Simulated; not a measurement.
# BeBr2: short molecular dynamics

This session takes BeBr2 and sets out to follow short trajectories in a supercell.

Method: DFT PBE+D3(BJ), scalar-relativistic, plane waves, PAW.

### Step 1. The structure to begin with

Symmetry: Ibam, No. 72, orthorhombic system. Conventional cell: a = 5.569 Å, b = 10.405 Å, c = 5.543 Å, α = 90.00°, β = 90.00°, γ = 90.00°. Be (site symmetry 222) has 4 Br at 2.19 Å as nearest neighbours. Br (site symmetry m) has 2 Be at 2.19 Å as nearest neighbours.

Coordinates:

```cif
data_structure
_symmetry_space_group_name_H-M 'P 1'
_symmetry_Int_Tables_number 1
_cell_length_a 6.5193
_cell_length_b 6.5193
_cell_length_c 6.5193
_cell_angle_alpha 129.430
_cell_angle_beta 74.117
_cell_angle_gamma 129.683
_cell_volume 160.60
loop_
_atom_site_label
_atom_site_type_symbol
_atom_site_fract_x
_atom_site_fract_y
_atom_site_fract_z
_atom_site_occupancy
Be1 Be 0.25000 0.25000 0.00000 1
Be2 Be 0.75000 0.75000 0.00000 1
Br1 Br 0.11501 0.21420 0.32921 1
Br2 Br 0.88499 0.78580 0.67079 1
Br3 Br 0.38499 0.71420 0.09919 1
Br4 Br 0.61501 0.28580 0.90081 1
```

Source of the structure: the Crystallography Open Database.

### Step 2. A first look at the start

input.yaml reads:

```yaml
crystal:
  lattice:
    - [-2.7845, 5.2025, 2.7715]
    - [2.7845, -5.2025, 2.7715]
    - [2.7845, 5.2025, -2.7715]
  atoms:
    - { symbol: Be, position: [0.25, 0.25, 0.0] }
    - { symbol: Be, position: [0.75, 0.75, 0.0] }
    - { symbol: Br, position: [0.11501, 0.2142, 0.32921] }
    - { symbol: Br, position: [0.88499, 0.7858, 0.67079] }
    - { symbol: Br, position: [0.38499, 0.7142, 0.09919] }
    - { symbol: Br, position: [0.61501, 0.2858, 0.90081] }
basis:
  ecutwfc: 420
kpoints:
  mp_grid: { grid: [4, 4, 4] }
hamiltonian:
  xc: pbe
  dispersion: d3bj
scf:
  occupations: { method: gaussian, width: 0.1 }
output:
  forces: true
  stress: true
  eigenvalues: true
```

Run with:

```sh
$ dft run input.yaml --threads 4 --pin off --max-ram 5120MiB --backend cpu --events-out ev --progress --plain --runs-dir out
```

Standard output, cut to the lines that bear on the results:

```text
[...]
SCF converged after 6 iterations
Free energy (F): -11325.589768 eV
[...]
E sigma→0 (E₀):  -11325.589768 eV
Fermi energy:    3.878564 eV
[...]
--- Forces (eV/Å), atoms counted from 1 ---
  atom   1  Be     0.00000000     0.00000000     0.00000000
  atom   2  Be    -0.00000000     0.00000000     0.00000000
  atom   3  Br     0.06888892     0.05488950     0.00000000
  atom   4  Br    -0.06888892    -0.05488950    -0.00000000
  atom   5  Br     0.06888892    -0.05488950     0.00000000
  atom   6  Br    -0.06888892     0.05488950     0.00000000
[...]
--- Stress (GPa, compression-positive) ---
        0.202260       0.000000       0.000000
        0.000000       0.204927       0.000000
        0.000000       0.000000      -0.123859
  P = ⅓ Tr σ = 0.0944 GPa (0.944 kbar)
--- Band table (eV; the first three rows and the last of 18) ---
  k-point 0: bands = ["-13.0336", "-12.2342", "-12.0725", "-12.0357", "-2.8047", "-2.4230", "-2.1520", "-1.2876", "-0.9261", "-0.8085", "-0.6345", "-0.4623", "0.6920", "0.7764", "1.0134", "1.0368", "6.5511", "6.6512", "8.0262", "8.4266", "9.0416"]
[...]
```

Wall time 2.1 s (4 threads of Arm Neoverse N1, shared host); peak memory 0.48 GiB.

No relaxation comes first: the listed cell is the starting point.

### Step 3. The perfect supercell on the trajectory's mesh

input.yaml reads:

```yaml
crystal:
  lattice:
    - [2.7845, -5.2025, 2.7715]
    - [-5.569, 0.0, 5.543]
    - [-2.7845, -5.2025, -8.3145]
  atoms:
    - { symbol: Be, position: [0.4166666667, 0.4166666667, 0.5833333333] }
    - { symbol: Be, position: [0.75, 0.75, 0.25] }
    - { symbol: Be, position: [0.0833333333, 0.0833333333, 0.9166666667] }
    - { symbol: Be, position: [0.5833333333, 0.5833333333, 0.4166666667] }
    - { symbol: Be, position: [0.9166666667, 0.9166666667, 0.0833333333] }
    - { symbol: Be, position: [0.25, 0.25, 0.75] }
    - { symbol: Br, position: [0.2513866667, 0.1521966667, 0.5185933333] }
    - { symbol: Br, position: [0.58472, 0.48553, 0.18526] }
    - { symbol: Br, position: [0.9180533333, 0.8188633333, 0.8519266667] }
    - { symbol: Br, position: [0.0819466667, 0.1811366667, 0.1480733333] }
    - { symbol: Br, position: [0.41528, 0.51447, 0.81474] }
    - { symbol: Br, position: [0.7486133333, 0.8478033333, 0.4814066667] }
    - { symbol: Br, position: [0.7247466667, 0.3955366667, 0.5052733333] }
    - { symbol: Br, position: [0.05808, 0.72887, 0.17194] }
    - { symbol: Br, position: [0.3914133333, 0.0622033333, 0.8386066667] }
    - { symbol: Br, position: [0.6085866667, 0.9377966667, 0.1613933333] }
    - { symbol: Br, position: [0.94192, 0.27113, 0.82806] }
    - { symbol: Br, position: [0.2752533333, 0.6044633333, 0.4947266667] }
  symmetry: { detect: false }
basis:
  ecutwfc: 420
kpoints:
  mp_grid: { grid: [2, 2, 1], shift: [0.5, 0.5, 0.0] }
hamiltonian:
  xc: pbe
  dispersion: d3bj
scf:
  occupations: { method: gaussian, width: 0.1 }
output:
  forces: true
  stress: true
  eigenvalues: true
```

Run with:

```sh
$ dft run input.yaml --threads 4 --pin off --max-ram 5120MiB --backend cpu --events-out ev --progress --plain --runs-dir out
```

Standard output, cut to the lines that bear on the results:

```text
Warning: RAYON_NUM_THREADS=4 ignored (pool sized by the plan → 4); use --threads N
[...]
Pseudopotentials: kind: paw
Pseudopotential: Be, paw, valence charge 2, recommended cutoff 420 eV (normal), Be.paw
Pseudopotential: Br, paw, valence charge 7, recommended cutoff 420 eV (normal), Br.paw
Functional definition: PBE
[...]
Crystal: 18 atoms, lattice volume = 481.787 Å³
Basis set: ecut = 420 eV, 9403 PW (Γ), exchange–correlation on 90×108×144 points (8 copies of the dense FFT grid, shifted against one another)
Bands: 66, of which v1, the nominal top of the filled ones, is band 48 counted from 1 (47 counted from 0)
Symmetry: 1 space group operations
k-points: 2 of 4 (time reversal used)
[...]
SCF iter   1: F=—  HF=-33976.724938 eV  |F-HF|=—  |Δ(HF+E_count)|=         —  Δρ=7.62e-4  dr2=3.50e-3  ethr=1.77e-3  ⟨swp⟩=12.0  Hψ=871  notcnv=0
[...]
SCF iter   7: F=-33976.726832 eV  HF=-33976.726832 eV  |F-HF|=8.83e-9  |Δ(HF+E_count)|=   4.90e-6  Δρ=1.84e-6  dr2=2.44e-8  ethr=1.04e-10  ⟨swp⟩=10.5  Hψ=668  notcnv=0
[...]
SCF converged after 7 iterations
Free energy (F): -33976.726832 eV
[...]
E sigma→0 (E₀):  -33976.726832 eV
Fermi energy:    4.076051 eV
[...]
--- Forces (eV/Å), atoms counted from 1 ---
  atom   1  Be    -0.00416075    -0.00636979    -0.01716781
  atom   2  Be    -0.00416075    -0.00637048    -0.01716703
  atom   3  Be    -0.00416229    -0.00636974    -0.01716612
  atom   4  Be     0.00416113     0.00636863     0.01716639
  atom   5  Be     0.00416148     0.00637039     0.01716795
  atom   6  Be     0.00416020     0.00637011     0.01716589
  atom   7  Br     0.07415134     0.01667836    -0.00645922
  atom   8  Br     0.07415266     0.01667971    -0.00645928
[...]
--- Stress (GPa, compression-positive) ---
        0.186268      -0.061376       0.009679
       -0.061376       0.284289       0.056346
        0.009680       0.056346      -0.106651
  P = ⅓ Tr σ = 0.1213 GPa (1.213 kbar)
--- Band table (eV) ---
[...]
```

Wall time 4.1 s (4 threads of Arm Neoverse N1, shared host); peak memory 0.64 GiB.

### Step 4. Dynamics at 1800 K

56 steps of 1.5 fs with a Langevin thermostat, velocities drawn for 1800 K, at 1.06 times the reference volume.

input.yaml, as its differences from that of step 3:

```diff
@@ -2,5 +2,5 @@
   lattice:
-    - [2.7845, -5.2025, 2.7715]
-    - [-5.569, 0.0, 5.543]
-    - [-2.7845, -5.2025, -8.3145]
+    - [2.839111904, -5.3045357087, 2.8258569373]
+    - [-5.6782238081, 0.0, 5.6517138747]
+    - [-2.839111904, -5.3045357087, -8.477570812]
   atoms:
@@ -24,3 +24,2 @@
     - { symbol: Br, position: [0.2752533333, 0.6044633333, 0.4947266667] }
-  symmetry: { detect: false }
 basis:
@@ -33,3 +32,5 @@
 scf:
-  occupations: { method: gaussian, width: 0.1 }
+  occupations: { method: fermi_dirac, width: 0.1551 }
+  lower_state_search: "off"
+  convergence: { dr2_threshold: 1.0e-07 }
 output:
@@ -37,2 +38,9 @@
   stress: true
-  eigenvalues: true
+md:
+  timestep: 1.5
+  n_steps: 56
+  ensemble: nvt_langevin
+  temperature: 1800.0
+  initial_velocities: maxwell_boltzmann
+  seed: 40525
+  friction: 0.02
```

Run with:

```sh
$ dft run input.yaml --threads 4 --pin off --max-ram 5120MiB --backend cpu --events-out ev --progress --plain --runs-dir out
```

Standard output, cut to the lines that bear on the results:

```text
Warning: md: disabling space-group detection — thermal motion breaks the input geometry's symmetry, so no spatial operation reduces the k-mesh or symmetrises the density; time reversal is kept, so that k and −k are solved as one point where they differ and the mesh holds both, and exact [...]
Warning: output.stress: scf.convergence.dr2_threshold = 1e-7 eV (the SCF's general default) is looser than the 1.8e-9 eV advised for a printed stress (1e-10 eV for each atom of the cell: 18). What an SCF threshold leaves in a stress goes as its square root, and in the free energy as the [...]
Warning: RAYON_NUM_THREADS=4 ignored (pool sized by the plan → 4); use --threads N
band count auto-derived: 68 (N_el = 96.0; filled up to band 48; 66 by the electrons, moments and atoms)
[...]
Pseudopotentials: kind: paw
Pseudopotential: Be, paw, valence charge 2, recommended cutoff 420 eV (normal), Be.paw
Pseudopotential: Br, paw, valence charge 7, recommended cutoff 420 eV (normal), Br.paw
Functional definition: PBE
[...]
Crystal: 18 atoms, lattice volume = 510.695 Å³
Basis set: ecut = 420 eV, 9983 PW (Γ), exchange–correlation on 90×108×144 points (8 copies of the dense FFT grid, shifted against one another)
Bands: 68, of which v1, the nominal top of the filled ones, is band 48 counted from 1 (47 counted from 0)
Symmetry: 1 space group operations
k-points: 2 of 4 (time reversal used)
[...]
SCF iter   1: F=—  HF=-33976.558964 eV  |F-HF|=—  |Δ(HF+E_count)|=         —  Δρ=7.84e-4  dr2=5.29e-3  ethr=1.77e-3  ⟨swp⟩=12.5  Hψ=915  notcnv=0
[...]
md step     0: t =     0.00 fs  T =  1700.0 K  F+E_penalty+E_count = -33976.56010376 eV  E_kin = 3.955356 eV  P_inst = -1.0436 GPa  (8 SCF iters)
[...]
md step     2: t =     3.00 fs  T =  1595.0 K  F+E_penalty+E_count = -33976.46453723 eV  E_kin = 3.711063 eV  P_inst = -1.1115 GPa  (6 SCF iters)
[...]
md step     3: t =     4.50 fs  T =  1606.3 K  F+E_penalty+E_count = -33976.36540392 eV  E_kin = 3.737316 eV  P_inst = -1.0715 GPa  (6 SCF iters)
```

### Step 5. More of the same log: dynamics (nvt_langevin) at 1800 K, volume x 1.06

Output, continued, cut to the lines that bear on the results:

```text
md step     4: t =     6.00 fs  T =  1452.6 K  F+E_penalty+E_count = -33976.24212422 eV  E_kin = 3.379726 eV  P_inst = -1.0993 GPa  (6 SCF iters)
[...]
md step    17: t =    25.50 fs  T =  1569.5 K  F+E_penalty+E_count = -33974.84671715 eV  E_kin = 3.651625 eV  P_inst = -0.0870 GPa  (4 SCF iters)
[...]
md step    30: t =    45.00 fs  T =  1246.5 K  F+E_penalty+E_count = -33974.24054755 eV  E_kin = 2.900127 eV  P_inst = -0.4633 GPa  (6 SCF iters)
[...]
md step    43: t =    64.50 fs  T =   968.4 K  F+E_penalty+E_count = -33973.60933332 eV  E_kin = 2.253093 eV  P_inst = -1.0819 GPa  (5 SCF iters)
[...]
md step    55: t =    82.50 fs  T =  1045.8 K  F+E_penalty+E_count = -33973.07295777 eV  E_kin = 2.433198 eV  P_inst = -1.0190 GPa  (5 SCF iters)
[...]
md step    56: t =    84.00 fs  T =  1158.0 K  F+E_penalty+E_count = -33973.12532132 eV  E_kin = 2.694227 eV  P_inst = -1.0391 GPa  (6 SCF iters)
SCF converged after 6 iterations
Free energy (F): -33973.125321 eV
[...]
E sigma→0 (E₀):  -33973.125299 eV
Entropy (-TS):   -0.000044 eV (-0.002 meV/atom)
Fermi energy:    3.230062 eV
[...]
--- Forces (eV/Å), atoms counted from 1 ---
  atom   1  Be     0.07120427     0.84712989     0.79488682
  atom   2  Be    -0.62735732    -0.49855239    -0.43440253
  atom   3  Be     0.50398157    -0.84176800    -1.88238315
  atom   4  Be    -0.75525680     0.83170640    -0.41002175
  atom   5  Be    -0.25027645    -0.47714233     1.12585287
  atom   6  Be    -0.65600442     0.10732259     0.29291626
  atom   7  Br    -0.24669506    -0.71867343    -0.12325170
  atom   8  Br    -0.28637920    -0.04570466     0.57771232
[...]
--- Stress (GPa, compression-positive) ---
       -1.902807      -0.133840      -0.127338
       -0.133842      -1.006484      -0.006927
       -0.127338      -0.006931      -1.898385
  P = ⅓ Tr σ = -1.6026 GPa (-16.026 kbar)
--- MD trajectory: 56 steps, t = 0.0 → 84.0 fs ---
  final state: T = 1158.0 K   F+E_penalty+E_count = -33973.12532132 eV   E_kin = 2.694227 eV
```

Run time: 3 min. Hardware: 4 threads of Arm Neoverse N1, shared host; peak memory 0.74 GiB.

### Step 6. Traces and frames

One row in 3; energies are changes from the first frame, and the pressure holds the kinetic part:

```csv
time (fs),T (K),potential (meV/atom),pressure (GPa)
0.0,1700,0.0,-1.0
4.5,1606,10.8,-1.1
9.0,1401,33.3,-1.0
13.5,1717,57.5,-0.6
18.0,1497,75.0,-0.4
22.5,1439,87.7,-0.2
27.0,1586,99.2,0.0
31.5,1539,104.0,0.0
36.0,1338,106.7,-0.2
40.5,1342,114.5,-0.3
45.0,1246,128.9,-0.5
49.5,1112,139.9,-0.6
54.0,996,149.3,-0.8
58.5,1011,154.8,-0.9
63.0,875,160.8,-1.1
67.5,1115,170.1,-1.0
72.0,1157,183.9,-0.9
76.5,945,196.7,-0.9
81.0,964,196.6,-1.0
```

Frames as positions (Å) and forces (eV/Å):

```xyz
18
Lattice="2.839 -5.305 2.826 -5.678 0.000 5.652 -2.839 -5.305 -8.478" Properties=species:S:1:pos:R:3:forces:R:3 pbc="T T T" time_fs=55.5 T_K=1055
Be   -2.900   -5.396   -1.547    0.576   -0.396   -0.184
Be   -3.056   -4.801    4.187   -0.622   -0.857   -0.270
Be   -3.100   -5.744   -7.153    1.268    1.645    2.127
Be   -3.149   -5.541    1.306    0.581   -0.321    0.861
Be   -2.486   -5.422    7.031    0.178    0.989    0.240
Be   -2.502   -5.207   -4.195   -0.687   -0.419   -0.591
Br   -1.542   -3.985   -2.702   -0.114   -0.543   -0.248
Br   -1.626   -4.427    2.707   -0.055    0.428    0.326
Br   -4.679   -8.969   -0.075   -0.025   -1.881   -0.291
Br   -1.056   -1.330   -0.254   -0.704   -0.694   -0.406
Br   -4.199   -6.254   -3.037    0.793   -0.286    0.587
Br   -4.367   -6.374    2.992    0.643    0.465   -0.197
Br   -1.701   -6.582    0.081   -0.178   -0.394   -0.627
Br   -4.167   -1.418    3.001   -0.482    0.689   -0.084
Br   -1.491   -6.675   -5.619   -0.981    0.906   -0.264
Br   -4.169   -4.066    5.822    0.761   -0.371   -0.437
Br   -1.130   -9.571   -2.755    0.384   -0.183   -0.963
Br   -3.904   -4.252   -0.142   -1.336    1.223    0.422
18
Lattice="2.839 -5.305 2.826 -5.678 0.000 5.652 -2.839 -5.305 -8.478" Properties=species:S:1:pos:R:3:forces:R:3 pbc="T T T" time_fs=84.0 T_K=1158
Be   -2.949   -5.581   -1.601    0.071    0.847    0.795
Be   -3.058   -5.020    4.246   -0.627   -0.499   -0.434
Be   -3.143   -5.855   -6.693    0.504   -0.842   -1.882
Be   -2.899   -5.706    1.556   -0.755    0.832   -0.410
Be   -2.333   -5.060    6.764   -0.250   -0.477    1.126
Be   -2.417   -5.346   -4.320   -0.656    0.107    0.293
Br   -1.557   -4.078   -2.836   -0.247   -0.719   -0.123
Br   -1.595   -4.423    2.793   -0.286   -0.046    0.578
Br   -4.728   -9.028   -0.152    0.721   -0.520   -0.098
Br   -0.960   -1.431   -0.213    0.185    0.533    1.418
Br   -4.358   -6.221   -3.023    1.007   -0.633    0.295
Br   -4.500   -6.408    2.935    1.352    0.414    0.206
Br   -1.731   -6.627    0.086    0.328   -0.779   -0.786
Br   -4.021   -1.400    3.141   -0.902    1.028   -0.634
Br   -1.351   -6.714   -5.660   -1.151    0.736    0.117
Br   -4.155   -4.075    5.828    0.819   -0.583   -0.877
Br   -1.176   -9.693   -2.788    0.058    0.736   -0.112
Br   -3.889   -4.242   -0.132   -0.170   -0.136    0.530
```

Pair distribution functions g(r) over the second half, up to half the cell's height:

```csv
r (Å),Be-Br,Be-Be,Br-Br
1.85,0.0,0.0,0.0
1.95,0.6,0.0,0.0
2.05,4.8,0.0,0.0
2.15,6.5,0.0,0.0
2.25,6.7,0.0,0.0
2.35,3.8,0.0,0.0
2.45,2.2,0.1,0.0
2.55,0.4,1.0,0.0
2.65,0.2,1.7,0.0
2.75,0.1,2.8,0.0
2.85,0.2,3.6,0.0
2.95,0.1,3.3,0.0
3.05,0.5,2.6,0.0
3.15,0.2,0.5,0.2
3.25,0.0,0.1,1.0
```

### Step 7. What came out

| quantity | value |
| --- | --- |
| mean temperature, second half (1800 K run) | 1072 K, spread 116 K |
| mean pressure, second half (1800 K run) | -0.8 GPa |
| mean potential energy above the perfect cell (1800 K run) | 173 meV/atom |
| mean square move, first to last frame (1800 K run) | Be 0.25, Br 0.13 Å² |

Over the second half of the 1800 K run the temperature averages 1072 K, with a standard deviation of 116 K. Among the stored frames no atom gets farther than 0.7 Å from its first place (drift of the whole removed), against a shortest distance of 2.23 Å, so within this short run the atoms stay near their sites. Runs this short are not equilibrated, so the means are rough.
